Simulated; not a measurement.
# Cl₂GaH₆NSi₂: one molecule under many settings

Aim: run Cl₂GaH₆NSi₂ under a spread of inputs, and see what each costs and gives.

Method: the settings change from run to run; program: unnamed code, Gaussian basis.

**1. The geometry**

The structure was relaxed beforehand with PBE0-D4 in a triple-zeta def2 set.

12 atoms, charge 0, spin multiplicity 1.

Atoms are counted from 1 here; the program's logs count them from 0.

Bond lengths: Si1–N2 1.742 Å, Si1–H7 1.487 Å, Si1–H8 1.483 Å, Si1–H9 1.487 Å, N2–Si3 1.746 Å, N2–Ga4 1.820 Å, Si3–H10 1.485 Å, Si3–H11 1.488 Å, Si3–H12 1.485 Å, Ga4–Cl5 2.126 Å, Ga4–Cl6 2.117 Å. Angles: N2–Si1–H7 110.5°, N2–Si1–H8 108.7°, N2–Si1–H9 110.4°, H7–Si1–H8 109.5°, H7–Si1–H9 108.2°, H8–Si1–H9 109.5°, Si1–N2–Si3 118.2°, Si1–N2–Ga4 122.6°, Si3–N2–Ga4 119.2°, N2–Si3–H10 111.4°, N2–Si3–H11 106.5°, N2–Si3–H12 111.4°, H10–Si3–H11 109.3°, H10–Si3–H12 108.8°, H11–Si3–H12 109.3°, N2–Ga4–Cl5 117.6°, N2–Ga4–Cl6 124.0°, Cl5–Ga4–Cl6 118.4°.

As a file:

```
Si   -0.1897   -1.6873    0.2668
N    -0.0932    0.0338    0.0122
Si    1.4651    0.7278   -0.3621
Ga   -1.5471    1.1240    0.1208
Cl   -1.2463    3.2007   -0.2179
Cl   -3.5046    0.4484    0.5627
H     0.2562   -2.4181   -0.9488
H    -1.5966   -2.0443    0.5721
H     0.6834   -2.0941    1.3993
H     1.8795    1.7152    0.6663
H     2.4363   -0.3990   -0.3820
H     1.4571    1.3926   -1.6896
```

**2. PBE/cc-pVTZ**

Set apart from the defaults: charge +1, multiplicity 2, atoms shaken by 0.03 Å, D4 dispersion.

The input, in.yaml:

```yaml
crystal:
  periodic: [false, false, false]
  atoms:
    - {symbol: Si, position_ang: [-0.193684, -1.715911, 0.292299]}
    - {symbol: N, position_ang: [-0.088210, 0.021264, -0.001301]}
    - {symbol: Si, position_ang: [1.481230, 0.748327, -0.338161]}
    - {symbol: Ga, position_ang: [-1.530869, 1.143050, 0.091726]}
    - {symbol: Cl, position_ang: [-1.241007, 3.181144, -0.283315]}
    - {symbol: Cl, position_ang: [-3.480248, 0.441837, 0.613371]}
    - {symbol: H, position_ang: [0.251462, -2.420354, -0.935113]}
    - {symbol: H, position_ang: [-1.581456, -2.096535, 0.601738]}
    - {symbol: H, position_ang: [0.686633, -2.049724, 1.429511]}
    - {symbol: H, position_ang: [1.937550, 1.750234, 0.718075]}
    - {symbol: H, position_ang: [2.430597, -0.422045, -0.343529]}
    - {symbol: H, position_ang: [1.462786, 1.371149, -1.655670]}
basis:
  gaussian: {orbitals: cc-pVTZ}
total_charge: 1
magnetization: {spin_polarized: true, initial_magnetization: 1}
hamiltonian: {xc: {name: PBE}, dispersion: d4}
output: {forces: true}
```

Launch:

```
$ dft run in.yaml --threads 4 --pin off --events-out ev --progress --plain --max-ram 11315MiB
```

Log, cut to the lines that bear on the results:

```text
Functional definition: PBE
  name "PBE"
  cite "Perdew, Burke & Ernzerhof, Phys. Rev. Lett. 77, 3865 (1996) doi:10.1103/PhysRevLett.77.3865"
  parent pbe
[...]
1994 factors; their error is unknown
[...]
mean field -94736.17348097 eV, -3481.4901609408 hartree, gradient 4.9e-6 eV, S^2 0.753827; 10 other end points of the search recorded, 0 dependent functions left out
[...]
reference -94736.17353529 eV, -3481.4901629372 hartree; 53, 52 occupied and 240, 241 virtual orbitals, 1994 factors
Total energy: -94736.58977361 eV, -3481.5054594131 hartree
Atom 0 at    -0.193684    -1.715911     0.292299 Å, force    -0.600954    -0.778169     0.144103 eV/Å
Atom 1 at    -0.088210     0.021264    -0.001301 Å, force     0.576011    -0.347486     0.078482 eV/Å
Atom 2 at     1.481230     0.748327    -0.338161 Å, force     1.801878    -0.500242     0.529012 eV/Å
Atom 3 at    -1.530869     1.143050     0.091726 Å, force    -1.964283     0.733103     0.246577 eV/Å
Atom 4 at    -1.241007     3.181144    -0.283315 Å, force     0.242952     0.336762    -0.105972 eV/Å
Atom 5 at    -3.480248     0.441837     0.613371 Å, force     0.313535    -0.078822    -0.059110 eV/Å
Atom 6 at     0.251462    -2.420354    -0.935113 Å, force     0.313960    -0.011994    -0.342608 eV/Å
Atom 7 at    -1.581456    -2.096535     0.601738 Å, force    -0.299219     0.111052     0.030142 eV/Å
Atom 8 at     0.686633    -2.049724     1.429511 Å, force     0.483759     0.046473     0.273396 eV/Å
Atom 9 at     1.937550     1.750234     0.718075 Å, force    -0.445562    -0.162480    -0.167548 eV/Å
Atom 10 at     2.430597    -0.422045    -0.343529 Å, force    -0.155532     0.193969     0.029848 eV/Å
Atom 11 at     1.462786     1.371149    -1.655670 Å, force    -0.266546     0.457833    -0.656322 eV/Å
Dipole moment:     0.968437    -0.737234    -0.056855 e Å
```

It took 24 s on 4 threads of Arm Neoverse V2, shared host; peak memory 0.86 GiB.

Largest force 2.111 eV/Å, ⟨S²⟩ 0.754.

**3. rPW86-PBE/6-31G***

Set apart from the defaults: charge -1, multiplicity 2, D3(BJ) dispersion.

The input, in.yaml:

```yaml
crystal:
  periodic: [false, false, false]
  atoms:
    - {symbol: Si, position_ang: [-0.189742, -1.687268, 0.266783]}
    - {symbol: N, position_ang: [-0.093233, 0.033805, 0.012232]}
    - {symbol: Si, position_ang: [1.465073, 0.727811, -0.362073]}
    - {symbol: Ga, position_ang: [-1.547144, 1.124022, 0.120810]}
    - {symbol: Cl, position_ang: [-1.246258, 3.200743, -0.217909]}
    - {symbol: Cl, position_ang: [-3.504577, 0.448406, 0.562706]}
    - {symbol: H, position_ang: [0.256229, -2.418088, -0.948752]}
    - {symbol: H, position_ang: [-1.596591, -2.044281, 0.572131]}
    - {symbol: H, position_ang: [0.683392, -2.094053, 1.399299]}
    - {symbol: H, position_ang: [1.879468, 1.715234, 0.666334]}
    - {symbol: H, position_ang: [2.436315, -0.398975, -0.381995]}
    - {symbol: H, position_ang: [1.457068, 1.392634, -1.689576]}
basis:
  gaussian: {orbitals: "6-31G*"}
total_charge: -1
magnetization: {spin_polarized: true, initial_magnetization: 1}
hamiltonian: {xc: {name: rPW86-PBE}, dispersion: d3bj}
output: {forces: true}
```

Same command.

Log, cut to the lines that bear on the results:

```text
Functional definition: rPW86-PBE
  name "rPW86-PBE"
  cite "Murray, Lee & Langreth, J. Chem. Theory Comput. 5, 2754 (2009) doi:10.1021/ct900365q"
  cite "Perdew, Burke & Ernzerhof, Phys. Rev. Lett. 77, 3865 (1996) doi:10.1103/PhysRevLett.77.3865"
  parent pbe
[...]
1702 factors; their error is unknown
[...]
mean field -94823.00017147 eV, -3484.6809829637 hartree, gradient 3.2e-5 eV, S^2 0.751151; 4 other end points of the search recorded, 0 dependent functions left out
[...]
reference -94823.00031798 eV, -3484.6809883478 hartree; 54, 53 occupied and 84, 85 virtual orbitals, 1702 factors
Total energy: -94823.41167430 eV, -3484.6961054138 hartree
Atom 0 at    -0.189742    -1.687268     0.266783 Å, force     0.118006     0.341798    -0.067378 eV/Å
Atom 1 at    -0.093233     0.033805     0.012232 Å, force     1.447011    -1.132264    -0.099080 eV/Å
Atom 2 at     1.465073     0.727811    -0.362073 Å, force    -0.197345    -0.160473     0.056917 eV/Å
Atom 3 at    -1.547144     1.124022     0.120810 Å, force     0.211990    -0.267191    -0.008567 eV/Å
Atom 4 at    -1.246258     3.200743    -0.217909 Å, force     0.417234     2.810442    -0.458270 eV/Å
Atom 5 at    -3.504577     0.448406     0.562706 Å, force    -2.840075    -0.941421     0.637639 eV/Å
Atom 6 at     0.256229    -2.418088    -0.948752 Å, force     0.081826    -0.430809    -0.181878 eV/Å
Atom 7 at    -1.596591    -2.044281     0.572131 Å, force    -0.228171    -0.158032     0.062759 eV/Å
Atom 8 at     0.683392    -2.094053     1.399299 Å, force     0.160283    -0.372050     0.248662 eV/Å
Atom 9 at     1.879468     1.715234     0.666334 Å, force     0.232289     0.224762     0.160466 eV/Å
Atom 10 at     2.436315    -0.398975    -0.381995 Å, force     0.444521    -0.078966    -0.068718 eV/Å
Atom 11 at     1.457068     1.392634    -1.689576 Å, force     0.152431     0.164205    -0.282551 eV/Å
Dipole moment:     0.269539    -0.216793    -0.017383 e Å
```

Wall time 13 s (4 threads of Arm Neoverse V2, shared host).

Largest force 3.059 eV/Å, ⟨S²⟩ 0.751.

**4. SVWN5/def2-TZVPP**

This run has coordinates scaled by 1.25.

The input, in.yaml:

```yaml
crystal:
  periodic: [false, false, false]
  atoms:
    - {symbol: Si, position_ang: [-0.237178, -2.109085, 0.333479]}
    - {symbol: N, position_ang: [-0.116542, 0.042257, 0.015290]}
    - {symbol: Si, position_ang: [1.831342, 0.909764, -0.452591]}
    - {symbol: Ga, position_ang: [-1.933930, 1.405027, 0.151013]}
    - {symbol: Cl, position_ang: [-1.557822, 4.000929, -0.272386]}
    - {symbol: Cl, position_ang: [-4.380721, 0.560508, 0.703382]}
    - {symbol: H, position_ang: [0.320286, -3.022611, -1.185940]}
    - {symbol: H, position_ang: [-1.995739, -2.555352, 0.715163]}
    - {symbol: H, position_ang: [0.854240, -2.617566, 1.749123]}
    - {symbol: H, position_ang: [2.349335, 2.144043, 0.832918]}
    - {symbol: H, position_ang: [3.045394, -0.498719, -0.477494]}
    - {symbol: H, position_ang: [1.821335, 1.740792, -2.111970]}
basis:
  gaussian: {orbitals: def2-TZVPP}
hamiltonian: {xc: {name: SVWN5}}
output: {forces: true}
```

Launched as before.

Log, cut to the lines that bear on the results:

```text
Functional definition: SVWN5
  name "SVWN5"
  cite "Dirac, Proc. Camb. Phil. Soc. 26, 376 (1930) doi:10.1017/S0305004100016108"
  cite "Slater, Phys. Rev. 81, 385 (1951) doi:10.1103/PhysRev.81.385"
  cite "Vosko, Wilk & Nusair, Can. J. Phys. 58, 1200 (1980) doi:10.1139/p80-159"
[...]
2041 factors; their error is unknown
[...]
mean field -94523.77329774 eV, -3473.6845981772 hartree, gradient 2.8e-5 eV, S^2 0.000000; 1 other end points of the search recorded, 0 dependent functions left out
[...]
reference -94523.77335414 eV, -3473.6846002499 hartree; 53, 53 occupied and 278, 278 virtual orbitals, 2041 factors
Total energy: -94523.77335414 eV, -3473.6846002499 hartree
Atom 0 at    -0.237178    -2.109085     0.333479 Å, force    -0.152521     0.713282    -0.070989 eV/Å
Atom 1 at    -0.116542     0.042257     0.015290 Å, force     0.518207    -0.269425    -0.054676 eV/Å
Atom 2 at     1.831342     0.909764    -0.452591 Å, force    -0.660666    -0.213851     0.145826 eV/Å
Atom 3 at    -1.933930     1.405027     0.151013 Å, force     0.795186    -0.443018    -0.079451 eV/Å
Atom 4 at    -1.557822     4.000929    -0.272386 Å, force    -0.362848    -2.686791     0.433476 eV/Å
Atom 5 at    -4.380721     0.560508     0.703382 Å, force     2.574200     0.852538    -0.576074 eV/Å
Atom 6 at     0.320286    -3.022611    -1.185940 Å, force    -0.829270     1.517794     2.289607 eV/Å
Atom 7 at    -1.995739    -2.555352     0.715163 Å, force     2.728332     0.839811    -0.612840 eV/Å
Atom 8 at     0.854240    -2.617566     1.749123 Å, force    -1.640889     0.902745    -2.174036 eV/Å
Atom 9 at     2.349335     2.144043     0.832918 Å, force    -0.890767    -1.944096    -1.960053 eV/Å
Atom 10 at     3.045394    -0.498719    -0.477494 Å, force    -2.002572     2.053142     0.078262 eV/Å
Atom 11 at     1.821335     1.740792    -2.111970 Å, force    -0.076390    -1.322131     2.580949 eV/Å
Dipole moment:     0.749204    -0.612246    -0.049398 e Å
```

Wall time 3.5 s (4 threads of Arm Neoverse V2, shared host).

Largest force 2.920 eV/Å, dipole 4.65 D.

**5. SPW92/def2-TZVP**

Set apart from the defaults: atoms shaken by 0.08 Å, the search for lower states set to off.

The input, in.yaml:

```yaml
crystal:
  periodic: [false, false, false]
  atoms:
    - {symbol: Si, position_ang: [-0.297220, -1.692070, 0.207539]}
    - {symbol: N, position_ang: [-0.038025, 0.077238, 0.054277]}
    - {symbol: Si, position_ang: [1.482315, 0.697863, -0.352066]}
    - {symbol: Ga, position_ang: [-1.561705, 1.118365, 0.150056]}
    - {symbol: Cl, position_ang: [-1.205091, 3.198510, -0.218543]}
    - {symbol: Cl, position_ang: [-3.460292, 0.476753, 0.620765]}
    - {symbol: H, position_ang: [0.156565, -2.356162, -1.042332]}
    - {symbol: H, position_ang: [-1.686402, -2.046081, 0.530087]}
    - {symbol: H, position_ang: [0.796321, -2.060982, 1.483901]}
    - {symbol: H, position_ang: [1.727352, 1.745005, 0.538649]}
    - {symbol: H, position_ang: [2.423509, -0.384776, -0.494737]}
    - {symbol: H, position_ang: [1.310853, 1.295151, -1.781314]}
basis:
  gaussian: {orbitals: def2-TZVP}
hamiltonian: {xc: {name: SPW92}}
scf: {lower_state_search: off}
output: {forces: true}
```

The command is unchanged.

Log, cut to the lines that bear on the results:

```text
Functional definition: SPW92
  name "SPW92"
  cite "Dirac, Proc. Camb. Phil. Soc. 26, 376 (1930) doi:10.1017/S0305004100016108"
  cite "Slater, Phys. Rev. 81, 385 (1951) doi:10.1103/PhysRev.81.385"
  cite "Perdew & Wang, Phys. Rev. B 45, 13244 (1992) doi:10.1103/PhysRevB.45.13244"
[...]
1803 factors; their error is unknown
[...]
mean field -94532.52085710 eV, -3474.0060650546 hartree, gradient 2.4e-6 eV, S^2 0.000000; 0 other end points of the search recorded, 0 dependent functions left out
[...]
reference -94532.52090647 eV, -3474.0060668687 hartree; 53, 53 occupied and 210, 210 virtual orbitals, 1803 factors
Total energy: -94532.52090647 eV, -3474.0060668687 hartree
Atom 0 at    -0.297220    -1.692070     0.207539 Å, force     2.609195     1.030449     1.722663 eV/Å
Atom 1 at    -0.038025     0.077238     0.054277 Å, force    -2.642031    -1.711026     0.488281 eV/Å
[...]
Atom 4 at    -1.205091     3.198510    -0.218543 Å, force    -0.122573    -0.410512     0.084934 eV/Å
Atom 5 at    -3.460292     0.476753     0.620765 Å, force    -0.656776    -0.290058     0.153177 eV/Å
Atom 6 at     0.156565    -2.356162    -1.042332 Å, force     0.009065    -0.165804    -0.086598 eV/Å
Atom 7 at    -1.686402    -2.046081     0.530087 Å, force    -0.385557     0.036070     0.117671 eV/Å
Atom 8 at     0.796321    -2.060982     1.483901 Å, force    -1.557932     0.144393    -1.701409 eV/Å
Atom 9 at     1.727352     1.745005     0.538649 Å, force     0.848873     1.420467     1.321370 eV/Å
Atom 10 at     2.423509    -0.384776    -0.494737 Å, force     0.764504    -0.733986     0.246262 eV/Å
Atom 11 at     1.310853     1.295151    -1.781314 Å, force     0.370936    -0.181187     0.738216 eV/Å
Dipole moment:     0.055234    -0.308496     0.024456 e Å
Checks for a lower state left out: stability, starts, cluster_reference, orbital_swaps, neighbouring_geometries, increment
```

It took 1.9 s on 4 threads of Arm Neoverse V2, shared host.

Largest force 3.292 eV/Å, dipole 1.51 D.

**6. wPBEh/6-31G***

Options: a point charge of 2.00 e beside it, high accuracy.

The input, in.yaml:

```yaml
crystal:
  periodic: [false, false, false]
  atoms:
    - {symbol: Si, position_ang: [-0.189742, -1.687268, 0.266783]}
    - {symbol: N, position_ang: [-0.093233, 0.033805, 0.012232]}
    - {symbol: Si, position_ang: [1.465073, 0.727811, -0.362073]}
    - {symbol: Ga, position_ang: [-1.547144, 1.124022, 0.120810]}
    - {symbol: Cl, position_ang: [-1.246258, 3.200743, -0.217909]}
    - {symbol: Cl, position_ang: [-3.504577, 0.448406, 0.562706]}
    - {symbol: H, position_ang: [0.256229, -2.418088, -0.948752]}
    - {symbol: H, position_ang: [-1.596591, -2.044281, 0.572131]}
    - {symbol: H, position_ang: [0.683392, -2.094053, 1.399299]}
    - {symbol: H, position_ang: [1.879468, 1.715234, 0.666334]}
    - {symbol: H, position_ang: [2.436315, -0.398975, -0.381995]}
    - {symbol: H, position_ang: [1.457068, 1.392634, -1.689576]}
basis:
  gaussian: {orbitals: "6-31G*", point_charges: [{charge: 2.00, position_ang: [6.157, -0.451, -0.390]}]}
hamiltonian: {xc: {name: wPBEh}}
accuracy: high
output: {forces: true}
```

Same command.

Log, cut to the lines that bear on the results:

```text
Functional definition: wPBEh
  name "wPBEh"
  cite "Heyd, Scuseria & Ernzerhof, J. Chem. Phys. 118, 8207 (2003) doi:10.1063/1.1564060"
  cite "Krukau, Vydrov, Izmaylov & Scuseria, J. Chem. Phys. 125, 224106 (2006) doi:10.1063/1.2404663"
  cite "Heyd & Scuseria, J. Chem. Phys. 120, 7274 (2004) doi:10.1063/1.1668634"
  cite "Ernzerhof & Perdew, J. Chem. Phys. 109, 3313 (1998) doi:10.1063/1.476928"
  cite "Perdew, Burke & Ernzerhof, Phys. Rev. Lett. 77, 3865 (1996) doi:10.1103/PhysRevLett.77.3865"
  parent pbe
[...]
2996 factors; integrals over basis functions are off by at most 7.9e-9 eV
147 factors; integrals over basis functions are off by at most 2.5e-9 eV
[...]
mean field -94739.84262721 eV, -3481.6249995782 hartree, gradient 2.6e-8 eV, S^2 0.000000; 0 other end points of the search recorded, 0 dependent functions left out
[...]
Atom 2 at     1.465073     0.727811    -0.362073 Å, force    -1.696363     0.503365     0.073966 eV/Å
Atom 3 at    -1.547144     1.124022     0.120810 Å, force    -0.818277     0.321974     0.080835 eV/Å
Atom 4 at    -1.246258     3.200743    -0.217909 Å, force     0.171413    -0.015406    -0.021737 eV/Å
Atom 5 at    -3.504577     0.448406     0.562706 Å, force     0.208311    -0.017304    -0.031153 eV/Å
Atom 6 at     0.256229    -2.418088    -0.948752 Å, force     0.135938    -0.014552    -0.057497 eV/Å
Atom 7 at    -1.596591    -2.044281     0.572131 Å, force     0.087491     0.013203    -0.004573 eV/Å
Atom 8 at     0.683392    -2.094053     1.399299 Å, force     0.171418    -0.003675     0.051758 eV/Å
Atom 9 at     1.879468     1.715234     0.666334 Å, force     0.368724    -0.029883     0.027701 eV/Å
Atom 10 at     2.436315    -0.398975    -0.381995 Å, force     0.728672    -0.291804    -0.019986 eV/Å
Atom 11 at     1.457068     1.392634    -1.689576 Å, force     0.325715    -0.052199    -0.050464 eV/Å
Dipole moment:    -0.450989    -0.098088     0.037706 e Å
```

Run time: 11 s. Hardware: 4 threads of Arm Neoverse V2, shared host; peak memory 0.9 GiB.

Largest force 1.771 eV/Å, dipole 2.22 D.

**7. B3LYP/def2-TZVP**

Set apart from the defaults: unrestricted orbitals, a point charge of 1.00 e beside it, D3(BJ) with three-body dispersion, high accuracy, the search for lower states set to full.

Edit in.yaml of step 6 so:

```diff
@@ -16,5 +16,7 @@
 basis:
-  gaussian: {orbitals: "6-31G*", point_charges: [{charge: 2.00, position_ang: [6.157, -0.451, -0.390]}]}
-hamiltonian: {xc: {name: wPBEh}}
+  gaussian: {orbitals: def2-TZVP, point_charges: [{charge: 1.00, position_ang: [6.003, 0.758, 0.100]}]}
+magnetization: {spin_polarized: true, initial_magnetization: 0}
+hamiltonian: {xc: {name: B3LYP}, dispersion: d3bjatm}
 accuracy: high
+scf: {lower_state_search: full}
 output: {forces: true}
```

The command is unchanged.

Log, cut to the lines that bear on the results:

```text
Functional definition: B3LYP
  name "B3LYP"
  cite "Stephens, Devlin, Chabalowski & Frisch, J. Phys. Chem. 98, 11623 (1994) doi:10.1021/j100096a001"
  cite "Becke, Phys. Rev. A 38, 3098 (1988) doi:10.1103/PhysRevA.38.3098"
  cite "Lee, Yang & Parr, Phys. Rev. B 37, 785 (1988) doi:10.1103/PhysRevB.37.785"
  cite "Vosko, Wilk & Nusair, Can. J. Phys. 58, 1200 (1980) doi:10.1139/p80-159"
[...]
4678 factors; integrals over basis functions are off by at most 1.9e-8 eV
[...]
mean field -94776.35930127 eV, -3482.9669625980 hartree, gradient 5.2e-8 eV, S^2 0.000000; 0 other end points of the search recorded, 0 dependent functions left out
[...]
reference -94776.35935392 eV, -3482.9669645327 hartree; 53, 53 occupied and 210, 210 virtual orbitals, 4678 factors
Total energy: -94777.11119956 eV, -3482.9945943504 hartree
[...]
Atom 2 at     1.465073     0.727811    -0.362073 Å, force    -0.814200     0.026600    -0.063945 eV/Å
Atom 3 at    -1.547144     1.124022     0.120810 Å, force    -0.478545     0.134686     0.046164 eV/Å
Atom 4 at    -1.246258     3.200743    -0.217909 Å, force     0.138146     0.198817    -0.043446 eV/Å
Atom 5 at    -3.504577     0.448406     0.562706 Å, force    -0.052859    -0.071570     0.022450 eV/Å
Atom 6 at     0.256229    -2.418088    -0.948752 Å, force     0.024775     0.084382     0.075654 eV/Å
Atom 7 at    -1.596591    -2.044281     0.572131 Å, force     0.159344     0.053006    -0.026397 eV/Å
Atom 8 at     0.683392    -2.094053     1.399299 Å, force     0.005821     0.062228    -0.069531 eV/Å
Atom 9 at     1.879468     1.715234     0.666334 Å, force     0.171457    -0.038870    -0.032628 eV/Å
Atom 10 at     2.436315    -0.398975    -0.381995 Å, force     0.212889     0.051055     0.011066 eV/Å
Atom 11 at     1.457068     1.392634    -1.689576 Å, force     0.154118    -0.043501     0.104263 eV/Å
Dipole moment:    -0.246455    -0.189786    -0.007400 e Å
```

It took 46 s on 4 threads of Arm Neoverse V2, shared host; peak memory 2.9 GiB.

Largest force 0.835 eV/Å, dipole 1.49 D, ⟨S²⟩ 0.000.

**8. BHLYP/aug-cc-pVTZ**

Set apart from the defaults: a grid of angular degree 23, D3(BJ) dispersion.

Edit in.yaml of step 7 so:

```diff
@@ -16,7 +16,3 @@
 basis:
-  gaussian: {orbitals: def2-TZVP, point_charges: [{charge: 1.00, position_ang: [6.003, 0.758, 0.100]}]}
-magnetization: {spin_polarized: true, initial_magnetization: 0}
-hamiltonian: {xc: {name: B3LYP}, dispersion: d3bjatm}
-accuracy: high
-scf: {lower_state_search: full}
-output: {forces: true}
+  gaussian: {orbitals: aug-cc-pVTZ, final_grid: {core_spheres: 8, valence_spheres: 7, degree: 23}}
+hamiltonian: {xc: {name: BHLYP}, dispersion: d3bj}
```

The command is unchanged.

Log:

```text
Functional definition: BHLYP
  name "BHLYP"
  cite "Becke, J. Chem. Phys. 98, 1372 (1993) doi:10.1063/1.464304"
  cite "Becke, Phys. Rev. A 38, 3098 (1988) doi:10.1103/PhysRevA.38.3098"
  cite "Lee, Yang & Parr, Phys. Rev. B 37, 785 (1988) doi:10.1103/PhysRevB.37.785"
  parameter a = 0.5
  exchange = (1 - a)*b88_x + a*exact_x
  correlation = lyp_c
2710 factors; their error is unknown
mean field evaluation 1: about -94765.0244 eV, gradient 6.2e1 eV
mean field evaluation 2: about -94755.8132 eV, gradient 8.5e1 eV
mean field evaluation 4: about -94772.2915 eV, gradient 4.1e0 eV
mean field evaluation 8: about -94772.3246 eV, gradient 2.6e-2 eV
mean field evaluation 16: about -94773.0906 eV, gradient 5.4e-5 eV
mean field -94773.09057839 eV, -3482.8468392480 hartree, gradient 5.4e-5 eV, S^2 0.000000; 0 other end points of the search recorded, 0 dependent functions left out
reference -94773.09085943 eV, -3482.8468495756 hartree; 53, 53 occupied and 390, 390 virtual orbitals, 2710 factors
Total energy: -94773.74582656 eV, -3482.8709191738 hartree
```

Run time: 14 s. Hardware: 4 threads of Arm Neoverse V2, shared host; peak memory 2.2 GiB.

(Part 1 of 2 ends here.)
